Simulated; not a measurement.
# K on W (Tungsten) (710), part 2 of 4

The task, for W (Tungsten): cut and relax a (710) slab, then compare the adsorption sites of K.

DFT PBE+D3(BJ), scalar-relativistic, plane waves, PAW.

### Step 4. Start: K, top (W)

The input, input.yaml:

```yaml
crystal:
  lattice:
    - [6.3189793556, 0.0, 0.0]
    - [-1.5797448389, 11.1704828812, 0.0]
    - [0.0, 0.0, 26.149109044]
  atoms:
    - { symbol: W, position: [0.07, 0.28, 0.3250588763] }
    - { symbol: W, position: [0.57, 0.28, 0.3250588763] }
    - { symbol: W, position: [0.14, 0.56, 0.3421462391] }
    - { symbol: W, position: [0.64, 0.56, 0.3421462391] }
    - { symbol: W, position: [0.21, 0.84, 0.359233602] }
    - { symbol: W, position: [0.71, 0.84, 0.359233602] }
    - { symbol: W, position: [0.28, 0.12, 0.3763209649] }
    - { symbol: W, position: [0.78, 0.12, 0.3763209649] }
    - { symbol: W, position: [0.35, 0.4, 0.3934083278] }
    - { symbol: W, position: [0.85, 0.4, 0.3934083278] }
    - { symbol: W, position: [0.42, 0.68, 0.4104956906] }
    - { symbol: W, position: [0.92, 0.68, 0.4104956906] }
    - { symbol: W, position: [0.49, 0.96, 0.4275830535] }
    - { symbol: W, position: [0.99, 0.96, 0.4275830535] }
    - { symbol: W, position: [0.56, 0.24, 0.4446704164] }
    - { symbol: W, position: [0.06, 0.24, 0.4446704164] }
    - { symbol: W, position: [0.6298501904, 0.51963458, 0.4609451604] }
    - { symbol: W, position: [0.1298501904, 0.51963458, 0.4609451604] }
    - { symbol: W, position: [0.6999303834, 0.800408505, 0.478898648] }
    - { symbol: W, position: [0.1999303834, 0.800408505, 0.478898648] }
    - { symbol: W, position: [0.7695041096, 0.0777514268, 0.4974833231] }
    - { symbol: W, position: [0.2695041096, 0.0777514268, 0.4974833231] }
    - { symbol: W, position: [0.8396306785, 0.3582730564, 0.5148784641] }
    - { symbol: W, position: [0.3396306785, 0.3582730564, 0.5148784641] }
    - { symbol: W, position: [0.9094400815, 0.6383138249, 0.530529316] }
    - { symbol: W, position: [0.4094400815, 0.6383138249, 0.530529316] }
    - { symbol: W, position: [0.9787679597, 0.9168280268, 0.5487635643] }
    - { symbol: W, position: [0.4787679597, 0.9168280268, 0.5487635643] }
    - { symbol: W, position: [0.0501032404, 0.1985818528, 0.5591895356] }
    - { symbol: W, position: [0.5501032404, 0.1985818528, 0.5591895356] }
    - { symbol: W, position: [0.1204197505, 0.4845499695, 0.5766940959] }
    - { symbol: W, position: [0.6204197505, 0.4845499695, 0.5766940959] }
    - { symbol: W, position: [0.1904935182, 0.7619796486, 0.5920624307] }
    - { symbol: W, position: [0.6904935182, 0.7619796486, 0.5920624307] }
    - { symbol: K, position: [0.6904935182, 0.7619796486, 0.7320289586] }
basis:
  ecutwfc: 420
kpoints:
  mp_grid: { grid: [5, 3, 1] }
hamiltonian:
  xc: pbe
  dispersion: d3bj
scf:
  occupations: { method: gaussian, width: 0.1 }
output:
  forces: true
  eigenvalues: true
  write_density: true
  write_potential: true
  elf: true
  volumetric_format: npy
relax:
  adjacent_minimum: "off"
  f_tol: 0.03
  max_steps: 70
  constraints: [{ sites: [0, 1, 2, 3, 4, 5, 6, 7, 8, 9, 10, 11, 12, 13, 14, 15] }]
efield:
  axis: 3
  dipole_correction: true
```

The run is started by

```console
> dft run input.yaml --threads 8 --pin off --max-ram 22528MiB --backend cpu --events-out ev --progress --plain --runs-dir out
```

Log:

```text
Warning: RAYON_NUM_THREADS=8 ignored (pool sized by the plan → 8); use --threads N
Engine: dft, x86_64-unknown-linux-gnu
Pseudopotentials: kind: paw
Pseudopotential: W, paw, valence charge 14, recommended cutoff 420 eV (normal), W.paw
Pseudopotential: K, paw, valence charge 9, recommended cutoff 420 eV (normal), K.paw
Functional definition: PBE
  parameter kappa = 0.804
  parameter beta = 0.06672455060314922
  exchange = pbe_x(kappa = kappa, mu = beta*pi^2/3)
  correlation = pbe_c(beta = beta)
Crystal: 35 atoms, lattice volume = 1845.762 Å³
Basis set: ecut = 420 eV, 36119 PW (Γ), exchange–correlation on 90×160×360 points (8 copies of the dense FFT grid, shifted against one another)
Bands: 291, of which v1, the nominal top of the filled ones, is band 243 counted from 1 (242 counted from 0)
Symmetry: 1 space group operations
Space group: P1 (ITA 1), of the structure as read, at distance tolerance 1.2e-4 Å
k-points: 8 of 15 (time reversal used)
Non-local potential: W, projectors of the file, l = 0: 3, l = 1: 2, l = 2: 2, l = 3: 1
Non-local potential: K, projectors of the file, l = 0: 3, l = 1: 2, l = 2: 2
PAW form: soft (Blöchl's): semilocal exchange-correlation on the pseudo side does not see the compensation charge
PAW one-centre angular grid: W, 590 points (default); XC on 64 Gauss nodes
PAW one-centre angular grid: K, 110 points (default); XC on 64 Gauss nodes
Initial density: superposition of atomic densities (neutral atoms: chi_scale 0, normalization atom), corrected by the library's trained network
Initial wavefunctions: pseudopotential atomic-orbital guess
Functional: x = pbe(κ = 0.804, μ = 0.2195149727645171), c = pbe(β = 0.06672455060314922)
SCF iter   1: F=—  HF=-354602.930107 eV  |F-HF|=—  |Δ(HF+E_count)|=         —  Δρ=1.02e-2  dr2=3.55e1  ethr=1.77e-3  p=1.359 e·Å  D=1.33e-1 V/Å  ΔV_dip=-3.48 eV  dr2_dipole=1.99e1  V_vac-E_F(+/−)=1.01/4.49 eV  ⟨swp⟩=10.6  Hψ=11891  notcnv=0
efield: sawtooth ramp at fractional position 0.9785 (placed from the atoms, in the widest stretch of the axis that holds none; the zero of the levels goes with the place), width 0.1000; the density the first Hamiltonian is built on has a dipole p = 1.359 e·Å; the dipole correction subtracts the counter field D = 1.33e-1 V/Å, which shifts the + side's vacuum level by -3.48 eV against the − side's; the planar-averaged density in the ramp window peaks in size at 2.9e-5 e/Å³
preconditioner: auto → LDOS  [metal: Δε(μ)=0.007 eV  Ē_g=4.576 eV  σ=0.100 eV  W_gap=0.04  n_scr=318 (ndim 8)  ℏωp=12.6 eV  f_vac=0.601  D(μ)=41.13/eV (n_scr^D=234)  β→1.0]
SCF iter   2: F=—  HF=-354602.025244 eV  |F-HF|=—  |Δ(HF+E_count)|=   9.05e-1  Δρ=4.03e-3  dr2=9.09e-1  ethr=1.77e-3  p=1.038 e·Å  D=1.02e-1 V/Å  ΔV_dip=-2.66 eV  dr2_dipole=4.06e-5  V_vac-E_F(+/−)=1.45/4.11 eV  ⟨swp⟩=2.0  Hψ=2944  notcnv=0  defer=253
SCF iter   3: F=—  HF=-354601.979280 eV  |F-HF|=—  |Δ(HF+E_count)|=   4.60e-2  Δρ=1.96e-3  dr2=2.49e-1  ethr=1.87e-4  p=0.938 e·Å  D=9.20e-2 V/Å  ΔV_dip=-2.41 eV  dr2_dipole=3.70e-2  V_vac-E_F(+/−)=1.75/4.16 eV  ⟨swp⟩=3.0  Hψ=3904  notcnv=0  defer=253
SCF iter   4: F=—  HF=-354601.957323 eV  |F-HF|=—  |Δ(HF+E_count)|=   2.20e-2  Δρ=3.99e-4  dr2=1.49e-2  ethr=5.14e-5  p=0.924 e·Å  D=9.06e-2 V/Å  ΔV_dip=-2.37 eV  dr2_dipole=6.53e-3  V_vac-E_F(+/−)=1.77/4.14 eV  ⟨swp⟩=2.1  Hψ=2921  notcnv=0  defer=253
SCF iter   5: F=—  HF=-354601.955117 eV  |F-HF|=—  |Δ(HF+E_count)|=   2.21e-3  Δρ=1.35e-4  dr2=2.09e-3  ethr=3.06e-6  p=0.911 e·Å  D=8.93e-2 V/Å  ΔV_dip=-2.33 eV  dr2_dipole=6.53e-4  V_vac-E_F(+/−)=1.80/4.13 eV  ⟨swp⟩=2.0  Hψ=3190  notcnv=0  defer=251
SCF iter   6: F=—  HF=-354601.955110 eV  |F-HF|=—  |Δ(HF+E_count)|=   6.89e-6  Δρ=5.41e-5  dr2=2.83e-4  ethr=4.31e-7  p=0.897 e·Å  D=8.79e-2 V/Å  ΔV_dip=-2.30 eV  dr2_dipole=3.88e-5  V_vac-E_F(+/−)=1.83/4.13 eV  ⟨swp⟩=2.1  Hψ=2939  notcnv=0  defer=251
SCF iter   7: F=—  HF=-354601.955114 eV  |F-HF|=—  |Δ(HF+E_count)|=   3.42e-6  Δρ=2.80e-5  dr2=4.64e-5  ethr=5.83e-8  p=0.889 e·Å  D=8.72e-2 V/Å  ΔV_dip=-2.28 eV  dr2_dipole=2.68e-8  V_vac-E_F(+/−)=1.85/4.13 eV  ⟨swp⟩=3.0  Hψ=3200  notcnv=0  defer=251
SCF iter   8: F=-354601.955116 eV  HF=-354601.955118 eV  |F-HF|=1.61e-6  |Δ(HF+E_count)|=   4.31e-6  Δρ=8.65e-6  dr2=4.87e-6  ethr=4.64e-9  p=0.888 e·Å  D=8.71e-2 V/Å  ΔV_dip=-2.28 eV  dr2_dipole=2.58e-7  V_vac-E_F(+/−)=1.86/4.13 eV  ⟨swp⟩=36.9  Hψ=28321  notcnv=0
WARN: dispersion: an atom stands within reach of a switch of its C6 between two reference coordination numbers of its element: through that C6 alone, e_disp changes by 0.025 eV or more while the distances to its neighbours run over a stretch of 0.05 Å that contains this geometry (sites counted from 0 in the run's list of atoms or, in a supercell that it derives, in that cell's: here a list of 35) — site 0 (W): coordination number 6.566 (about 6.26 to 6.87 with every neighbour 0.05 Å farther or nearer), switch near 6.422 between the references 10.915 (weight 1.00) and 1.929 (weight 0.00), e_disp changing by some 0.11 eV; site 1 (W): coordination number 6.566 (about 6.26 to 6.87 with every neighbour 0.05 Å farther or nearer), switch near 6.422 between the references 10.915 (weight 1.00) and 1.929 (weight 0.00), e_disp changing by some 0.11 eV; some 0.23 eV in sum. This is how the published method behaves, and the energy and the forces stay consistent. Where you compare this geometry's total energy with another's, compare their components.e_disp too, and, where the geometries are yours to choose, keep both on one side of the switch, which a site's coordination number tells: a relaxation that ends in reach of it can search the other side under relax.adjacent_minimum: search, except where no move that the cell, the constraints and the symmetry allow carries the atom there
SCF 1 converged in 8 iterations: F = -354601.955116 eV  dr2 = 4.87e-6
relax step   1: F+E_penalty+E_count = -354601.95511630 eV  Δ(F+E_penalty+E_count) = +0.000e0 eV  max|allowed force component| = 4.896e-1 eV/Å  Δτ_max = 0.0000 Å  (8 SCF iters, dr2 threshold 2.25e-5 eV, accepted)
[... from here on, the SCF cycles and remarks between the steps are left out, and one step in 5 is shown ...]
relax step   2: F+E_penalty+E_count = -354601.96574761 eV  Δ(F+E_penalty+E_count) = -1.063e-2 eV  max|allowed force component| = 1.301e0 eV/Å  Δτ_max = 0.1938 Å  (6 SCF iters, dr2 threshold 1.50e-5 eV, accepted)
relax step   5: F+E_penalty+E_count = -354602.14961282 eV  Δ(F+E_penalty+E_count) = -6.640e-3 eV  max|allowed force component| = 1.381e-1 eV/Å  Δτ_max = 0.0572 Å  (6 SCF iters, dr2 threshold 1.46e-6 eV, accepted)
relax step  10: F+E_penalty+E_count = -354602.32500605 eV  Δ(F+E_penalty+E_count) = -5.351e-2 eV  max|allowed force component| = 4.360e-1 eV/Å  Δτ_max = 0.1958 Å  (5 SCF iters, dr2 threshold 1.00e-4 eV, accepted)
relax step  15: F+E_penalty+E_count = -354602.55608004 eV  Δ(F+E_penalty+E_count) = -3.052e-2 eV  max|allowed force component| = 1.791e-1 eV/Å  Δτ_max = 0.1943 Å  (6 SCF iters, dr2 threshold 2.99e-5 eV, accepted)
relax step  20: F+E_penalty+E_count = -354602.64779059 eV  Δ(F+E_penalty+E_count) = -9.442e-3 eV  max|allowed force component| = 5.849e-2 eV/Å  Δτ_max = 0.1973 Å  (9 SCF iters, accepted)
relax step  25: F+E_penalty+E_count = -354602.72830120 eV  Δ(F+E_penalty+E_count) = -1.444e-2 eV  max|allowed force component| = 6.364e-2 eV/Å  Δτ_max = 0.1932 Å  (6 SCF iters, dr2 threshold 4.24e-6 eV, accepted)
relax step  30: F+E_penalty+E_count = -354602.74074963 eV  Δ(F+E_penalty+E_count) = -1.097e-4 eV  max|allowed force component| = 1.599e-2 eV/Å  Δτ_max = 0.0344 Å  (6 SCF iters, accepted)
WARN: The output density's exchange-correlation potential varies sharply where the density is thin. Do not read a vacuum level from v_tot or v_xc, or from such a field of the output density. On a cell that repeats whose density bears no net charge and no dipole along the vacuum's axis use v_es (v_loc + v_h of the components); under efield.dipole_correction with no amplitude use v_es + v_field, which holds any external_charges[].barrier, or the levels of the report's work_function block, which leave it out; under a non-zero efield.amplitude the vacuum is tilted and has no level; on a cell that repeats and bears such a dipole with no correction it is tilted too, and efield.dipole_correction with no amplitude gives each side of its ramp a level where efield: is served; in a cell that repeats whose density bears a net charge (total_charge, or a fill off its count) it is curved and has none; of a slab under crystal.periodic whose density bears no net charge use v_es, which has a level on each side, short of where the two are joined; of another it falls or rises all the way out and has none; of a slab beside external_charges read slab_vacuum_level instead, which it has where they leave it neutral. The grid or the basis barely resolves most such structure, and the values can differ between equally converged runs; as a rule a tighter scf.convergence.dr2_threshold does not remove it. Where the density itself ripples (under the LDA too) a higher basis.ecutwfc lessens it. The files hold the spikes' plane waves up to the density's cutoff. Files: v_tot_of_output_density and the like, and their columns of v_z.tsv (output.write_potential); v_xc_of_output_density and the like, and their columns of v_comp_z.tsv (output.write_potential_components). Measured: with its Gaussian average of σ = 0.25 Å subtracted twice, the exchange-correlation potential is over 0.1 eV at 152 of the grid points where the equally averaged density (valence and model cores) is under 1e-3 e/Å³, and 0.498 eV at the most among them, at an averaged density of 3.0e-8 e/Å³. The input density's (outcome.potential() and, of a run that writes arrays, v_tot and v_xc) is over 0.1 eV, so measured, at 3 points of its own thin density, 0.141 eV at the most. See output.write_potential in the manual, Limitations
SCF converged after 6 iterations
Free energy (F): -354602.740750 eV
Harris-Foulkes:  -354602.740750 eV  (|F-HF|=2.37e-8)
Internal energy: -354602.578039 eV  (E = F + TS)
E sigma→0 (E₀):  -354602.659395 eV
Entropy (-TS):   -0.162710 eV (-4.649 meV/atom)
Fermi energy:    4.477326 eV
Dipole field:    D = 0.068163 V/Å  (p = 0.695285 e·Å, saw-weighted, corrected)
Work function:   Φ+ = 2.3438 eV   Φ− = 4.1261 eV
Levels:          The Fermi level and band energies are counted from a zero that moves with the ramp; work functions are not
--- Per-component energies (eV) ---
  E_band       = -11385.703911
  E_kinetic    = 15479.078970
  E_local      = -659482.750110  (includes V_loc(G=0)·N_el)
  E_nonlocal   = 66.260750
  E_hartree    = 322497.588407
  E_xc         = -9161.331072
  E_vxc        = -8218.078388  (∫ρ·V_xc dr)
  E_paw        = -291909.587530  (= ΣΔE_a)
  E_vpaw       = -4279.848634  (= ΣTr[D̂ρ^β])
  E_aug_tail   = -0.002020  (compensation charges beyond the density's cutoff)
  E_efield     = 0.023696  (sawtooth field / dipole correction)
  E_vefield    = 54.422373  (∫n·V_field dr)
  E_ewald      = 267924.023159
  E_disp       = -15.882291  (pairwise vdW)
  E_smearing   = -0.162710  (= −TS)
  E_closure    = 0.000000  (closes the sum)
  Σ components = -354602.740750   (vs F -354602.740750, Δ=0.00e0)
--- Forces (eV/Å), atoms counted from 1 ---
  atom   1  W      0.03106536     0.04873557     2.13431129
  atom   2  W      0.01004462    -0.08974431     2.09627659
  atom   3  W     -0.06367047    -0.48821205     1.51854653
  atom   4  W      0.10673951    -0.30353727     1.51269179
  atom   5  W      0.11327191    -0.20325925     1.33668621
  atom   6  W     -0.13282483    -0.26311155     1.46709958
  atom   7  W     -0.00144458     0.52320251    -0.65495269
  atom   8  W      0.01695806     0.55919273    -0.71188271
  atom   9  W      0.04114691     0.10877413    -1.58982073
  atom  10  W     -0.04260890     0.10145166    -1.51909909
  atom  11  W      0.04889540     0.32987548    -1.57869957
  atom  12  W      0.01267365     0.27973956    -1.53603854
  atom  13  W      0.08868004    -0.01194829    -0.78611993
  atom  14  W     -0.22993742     0.05186357    -0.83321105
  atom  15  W     -0.06716437    -0.47870335    -0.57208729
  atom  16  W      0.06970279    -0.16685888    -0.28400146
  atom  17  W      0.00683677     0.00818125     0.01286227
  atom  18  W     -0.00856321     0.00690756     0.01166702
  atom  19  W      0.01325526    -0.01314305     0.00249593
  atom  20  W     -0.01234675    -0.01032052    -0.00912322
  atom  21  W      0.01250434     0.00545301     0.00252774
  atom  22  W     -0.01598821     0.01105954    -0.00037220
  atom  23  W      0.00512872     0.00336572    -0.00049163
  atom  24  W     -0.00565252    -0.00300257     0.00277047
  atom  25  W      0.00771324    -0.00582607    -0.00837972
  atom  26  W     -0.00794720    -0.00415341    -0.00100080
  atom  27  W      0.00586223     0.00274067     0.00381280
  atom  28  W     -0.00429435    -0.00163609     0.00562946
  atom  29  W     -0.00498221     0.00897649    -0.00364140
  atom  30  W      0.00678094    -0.00301824    -0.00471723
  atom  31  W      0.00027141    -0.00274682    -0.00642617
  atom  32  W      0.00409519     0.00203752    -0.00626743
  atom  33  W     -0.00722350    -0.00426974     0.00554531
  atom  34  W      0.00225414    -0.00000575    -0.00057903
  atom  35  K      0.00080280     0.00199775    -0.00633674
  max |Σ_I F_I| component: 3.26e-4 eV/Å
--- Band table (eV; the first three rows and the last of 8) ---
[... 4 lines left out ...]
--- Relaxed structure (30 steps of the walk, 29 accepted, 0 SCFs on fresh bases) ---
  F+E_penalty+E_count = -354602.74074963 eV   max|allowed force component| = 1.599e-2 eV/Å
  atoms:
    - { symbol: W, position: [0.07000000000000002, 0.2800000000000001, 0.3250588763000001] }
    - { symbol: W, position: [0.57, 0.2800000000000001, 0.3250588763000001] }
    - { symbol: W, position: [0.14000000000000004, 0.5600000000000002, 0.3421462391000001] }
    - { symbol: W, position: [0.6400000000000001, 0.5600000000000002, 0.3421462391000001] }
    - { symbol: W, position: [0.21000000000000002, 0.8400000000000001, 0.35923360200000004] }
    - { symbol: W, position: [0.71, 0.8400000000000001, 0.35923360200000004] }
    - { symbol: W, position: [0.28, 0.12000000000000002, 0.37632096490000005] }
    - { symbol: W, position: [0.78, 0.12000000000000002, 0.37632096490000005] }
    - { symbol: W, position: [0.3499999999999999, 0.4000000000000001, 0.39340832780000007] }
    - { symbol: W, position: [0.85, 0.4000000000000001, 0.39340832780000007] }
    - { symbol: W, position: [0.42000000000000004, 0.6800000000000002, 0.4104956906000001] }
    - { symbol: W, position: [0.92, 0.6800000000000002, 0.4104956906000001] }
    - { symbol: W, position: [0.49000000000000005, 0.9600000000000002, 0.42758305350000003] }
    - { symbol: W, position: [0.99, 0.9600000000000002, 0.42758305350000003] }
    - { symbol: W, position: [0.56, 0.24000000000000005, 0.4446704164000001] }
    - { symbol: W, position: [0.06000000000000001, 0.24000000000000005, 0.4446704164000001] }
    - { symbol: W, position: [0.6327779372198095, 0.52079319192687, 0.46134602058863866] }
    - { symbol: W, position: [0.12867729475419995, 0.5184996249276657, 0.4616474981172313] }
    - { symbol: W, position: [0.6995870232766875, 0.8007972627854849, 0.47933318146708137] }
    - { symbol: W, position: [0.20149703586964507, 0.8020829883164554, 0.47853022293135405] }
    - { symbol: W, position: [0.7710148478232153, 0.07830843971252464, 0.4981128768232783] }
    - { symbol: W, position: [0.2656404392306898, 0.07751333357079089, 0.496507507476264] }
    - { symbol: W, position: [0.8354502169419435, 0.355798155943589, 0.5138087009069457] }
    - { symbol: W, position: [0.34579794634862593, 0.36171546440214825, 0.5133840402608159] }
    - { symbol: W, position: [0.9154396302079157, 0.6417268497661965, 0.5297086858514449] }
    - { symbol: W, position: [0.4083160572238993, 0.6370586314115646, 0.5298909108757481] }
    - { symbol: W, position: [0.9783278881150084, 0.9165775610006481, 0.5501884480690679] }
    - { symbol: W, position: [0.48175523638106665, 0.9208300326680459, 0.5479335544498646] }
    - { symbol: W, position: [0.0851530326002668, 0.21871962594851568, 0.5631069312002802] }
    - { symbol: W, position: [0.5201805669661314, 0.18857952161792116, 0.5602571637683257] }
    - { symbol: W, position: [0.08882898445231584, 0.468725036618918, 0.5776695463161795] }
    - { symbol: W, position: [0.6536262800677114, 0.49465857393470725, 0.5791879373378213] }
    - { symbol: W, position: [0.20497298017333065, 0.7638232061003449, 0.5915622376148382] }
    - { symbol: W, position: [0.6735023316368471, 0.7531094758474525, 0.5924559760415247] }
    - { symbol: K, position: [0.9188753833884679, 0.5836090260029106, 0.6980764926584735] }
```

Wall time 27 min (8 threads of Intel Xeon 6975P-C (Granite Rapids), shared host); peak memory 16 GiB.

Relaxation path:

| step | E - E(step 1) (eV/cell) | largest force component (eV/Å) |
| --- | --- | --- |
| 1 | 0.0000 | 0.4896 |
| 2 | -0.0106 | 1.3008 |
| 3 | -0.1642 | 0.3487 |
| 4 | -0.1879 | 0.1428 |
| 5 | -0.1945 | 0.1381 |
| 6 | -0.2143 | 0.1419 |
| 7 | -0.2403 | 0.1901 |
| 8 | -0.2739 | 0.2732 |
| 9 | -0.3164 | 0.3692 |
| 10 | -0.3699 | 0.4360 |
| 11 | -0.4306 | 0.4165 |
| 12 | -0.5254 | 0.1615 |
| 13 | -0.5415 | 0.2089 |
| 14 | -0.5704 | 0.1900 |
| 15 | -0.6010 | 0.1791 |
| 16 | -0.6400 | 0.2248 |
| 17 | -0.6664 | 0.2473 |
| 18 | -0.6771 | 0.0995 |
| 19 | -0.6832 | 0.0387 |
| 20 | -0.6927 | 0.0585 |
| 21 | -0.7062 | 0.0775 |
| 22 | -0.7226 | 0.0857 |
| 23 | -0.7411 | 0.0841 |
| 24 | -0.7587 | 0.0740 |
| 25 | -0.7732 | 0.0636 |
| 26 | -0.7828 | 0.0361 |
| 27 | -0.7847 | 0.0381 |
| 28 | -0.7833 | 0.0590 |
| 29 | -0.7855 | 0.0143 |
| 30 | -0.7856 | 0.0160 |

Step 1 is the start. Step 28 was tried and not accepted.

From the log: work function 2.34 eV (top face), 4.13 eV (bottom face); dipole along +c 0.695 e·Å per cell.

Density in a lattice plane of the grid's cell (edges 11.28 and 26.15 Å, at 0.915 of the third edge), which holds W and K.

Values in e/Å³, 12 rows by 6 columns:
```
0.00 0.00 0.00 0.00 0.00 0.00
0.00 0.00 0.00 0.00 0.00 0.00
0.00 0.00 0.00 0.02 0.02 0.00
0.00 0.00 0.01 0.14 0.12 0.02
0.14 0.22 0.17 0.46 0.24 0.37
0.33 0.36 2.78 0.27 1.52 0.31
2.19 0.42 0.57 0.34 4.89 0.27
0.07 0.31 0.35 0.22 0.12 0.17
0.00 0.01 0.01 0.01 0.00 0.00
0.00 0.00 0.00 0.00 0.00 0.00
0.00 0.00 0.00 0.00 0.00 0.00
0.00 0.00 0.00 0.00 0.00 0.00
```
Columns run along the first of these edges and rows up along the second, over one cell in 6 and 12 even steps from the bottom left corner. Atoms in the plane (fractional): W at (0.68, 0.41), W at (0.64, 0.53), K at (0.58, 0.70).

ELF in the same plane.

Ten even steps from ' ' (0.00) to '@' (0.77):
```
                    
                    
                    
                    
          ..==      
      ..  @@%%::....
    ..--++....::**==
::--..==::++++==**--
--**--====++%%++--##
==--++==##++++--++==
++++----++====::**==
==--==--##::--**====
++::++==::++++====--
..--==::--====----::
    ..::::::....    
                    
                    
                    
                    
                    
```
Columns run along the first of these edges and rows up along the second, over one cell in 10 and 20 even steps from the bottom left corner. Atoms in the plane (fractional): W at (0.68, 0.41), W at (0.64, 0.53), K at (0.58, 0.70).

Both are smooth fields of the valence electrons: close to the nuclei they are not physical.

The highest ELF values outside the cores: 0.65 outside the outer layer, 1.8 Å from W; 0.62 between the atoms, 1.9 Å from W; 0.48 on the W–W line, 1.6 Å from W.

[end of part 2 of 4]
